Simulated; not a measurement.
# Hf2Ni: structure and electronic properties

Aim: for Hf2Ni, find the equilibrium cell and compute bands, density of states and charges.

Program: an electronic-structure code. Level of theory: DFT PBEsol, scalar-relativistic, plane waves, PAW. These are calculated values, not measurements.

## (1) The starting structure

The structure is tetragonal, space group I4/mcm (No. 140). Conventional cell: a = 6.405 Å, b = 6.405 Å, c = 5.252 Å, α = 90.00°, β = 90.00°, γ = 90.00°. Hf (site symmetry m2m) is surrounded by 4 Ni at 2.73 Å and 3 Hf at 2.95 to 3.06 Å. Ni (site symmetry 422) has 2 Ni at 2.63 Å and 8 Hf at 2.73 Å in its first shell of neighbours.

Structure file:

```
Hf Ni
1.0
    -3.20250    3.20250    2.62600
     3.20250   -3.20250    2.62600
     3.20250    3.20250   -2.62600
Hf Ni
4 2
Direct
  0.66300 0.16300 0.82600
  0.16300 0.33700 0.50000
  0.33700 0.83700 0.17400
  0.83700 0.66300 0.50000
  0.25000 0.25000 0.00000
  0.75000 0.75000 0.00000
```

The structure comes from the Crystallography Open Database.

## (2) Probe: one point at the start

File input.yaml:

```yaml
crystal:
  lattice:
    - [-3.2025, 3.2025, 2.626]
    - [3.2025, -3.2025, 2.626]
    - [3.2025, 3.2025, -2.626]
  atoms:
    - { symbol: Hf, position: [0.663, 0.163, 0.826] }
    - { symbol: Hf, position: [0.163, 0.337, 0.5] }
    - { symbol: Hf, position: [0.337, 0.837, 0.174] }
    - { symbol: Hf, position: [0.837, 0.663, 0.5] }
    - { symbol: Ni, position: [0.25, 0.25, 0.0], spin: 2.0 }
    - { symbol: Ni, position: [0.75, 0.75, 0.0], spin: 2.0 }
basis:
  ecutwfc: 420
kpoints:
  mp_grid: { grid: [4, 4, 4] }
hamiltonian:
  xc: pbesol
scf:
  occupations: { method: gaussian, width: 0.1 }
  lower_state_search: "off"
output:
  forces: true
  stress: true
  eigenvalues: true
  populations: true
magnetization:
  spin_polarized: true
```

Command:

```sh
dft run input.yaml --threads 1 --pin off --max-ram 2560MiB --backend cpu --events-out ev --progress --plain --runs-dir out
```

Log, shortened:

```text
[...]
SCF converged after 18 iterations
Magnetization: -0.0001 μB (70.0000 up, 70.0000 down)
Absolute magnetization: 0.0001 μB (∫|ρ↑−ρ↓|, with the PAW one-centre terms)
Spin contamination: 0.0000 ħ² per cell (⟨S²⟩ above its minimum at these occupations)
Per-site moments (μB) at R_I (Å): [(-6.269261524836726e-6, 1.1276420548694357), (-6.269261525173352e-6, 1.1276420548694361), (-6.269261525179531e-6, 1.1276420548694361), (-6.26926152523386e-6, 1.127642054869436), (-3.1646338978614433e-6, 1.0832249999999997), (-3.1646338978950226e-6, [...]
Free energy (F): -74004.048994 eV
[...]
E sigma→0 (E₀):  -74004.030712 eV
Entropy (-TS):   -0.036564 eV (-6.094 meV/atom)
[...]
  atom   4  Hf     0.17047206    -0.17047206    -0.00000000
  atom   5  Ni    -0.00000000    -0.00000000     0.00000000
  atom   6  Ni    -0.00000000     0.00000000     0.00000000
[...]
--- Stress (GPa, compression-positive) ---
       -4.670003       0.000000       0.000000
        0.000000      -4.670003      -0.000000
        0.000000       0.000000      -6.377900
  P = ⅓ Tr σ = -5.2393 GPa (-52.393 kbar)
--- Band table (eV; the first three rows and the last of 26) ---
[...]
--- Löwdin populations: 6 sites ---
  site symbol       q [e]    m [muB]
     0     Hf     25.9976    -0.0000
     1     Hf     25.9976    -0.0000
     2     Hf     25.9976    -0.0000
     3     Hf     25.9976    -0.0000
     4     Ni     17.6715    -0.0000
     5     Ni     17.6715    -0.0000
  spilling = 0.004761 (of n_electrons = 140.000000)
```

Run time: 40 s. Hardware: 1 thread of Arm Neoverse V1, shared host; peak memory 0.52 GiB.

Site by site:

```tsv
atom	Löwdin electrons
Hf1	26.00
Hf2	26.00
Hf3	26.00
Hf4	26.00
Ni5	17.67
Ni6	17.67
```

The Löwdin counts miss 0.67 of the 140 electrons, which the atomic orbitals do not span, so they are no charges.

Read-out: pressure -5.2 GPa, largest force 0.24 eV/Å, gap on this mesh none (metal). The gap decides the next run's mesh: 10×10×10 points.

(Part 1 of 3 ends here.)
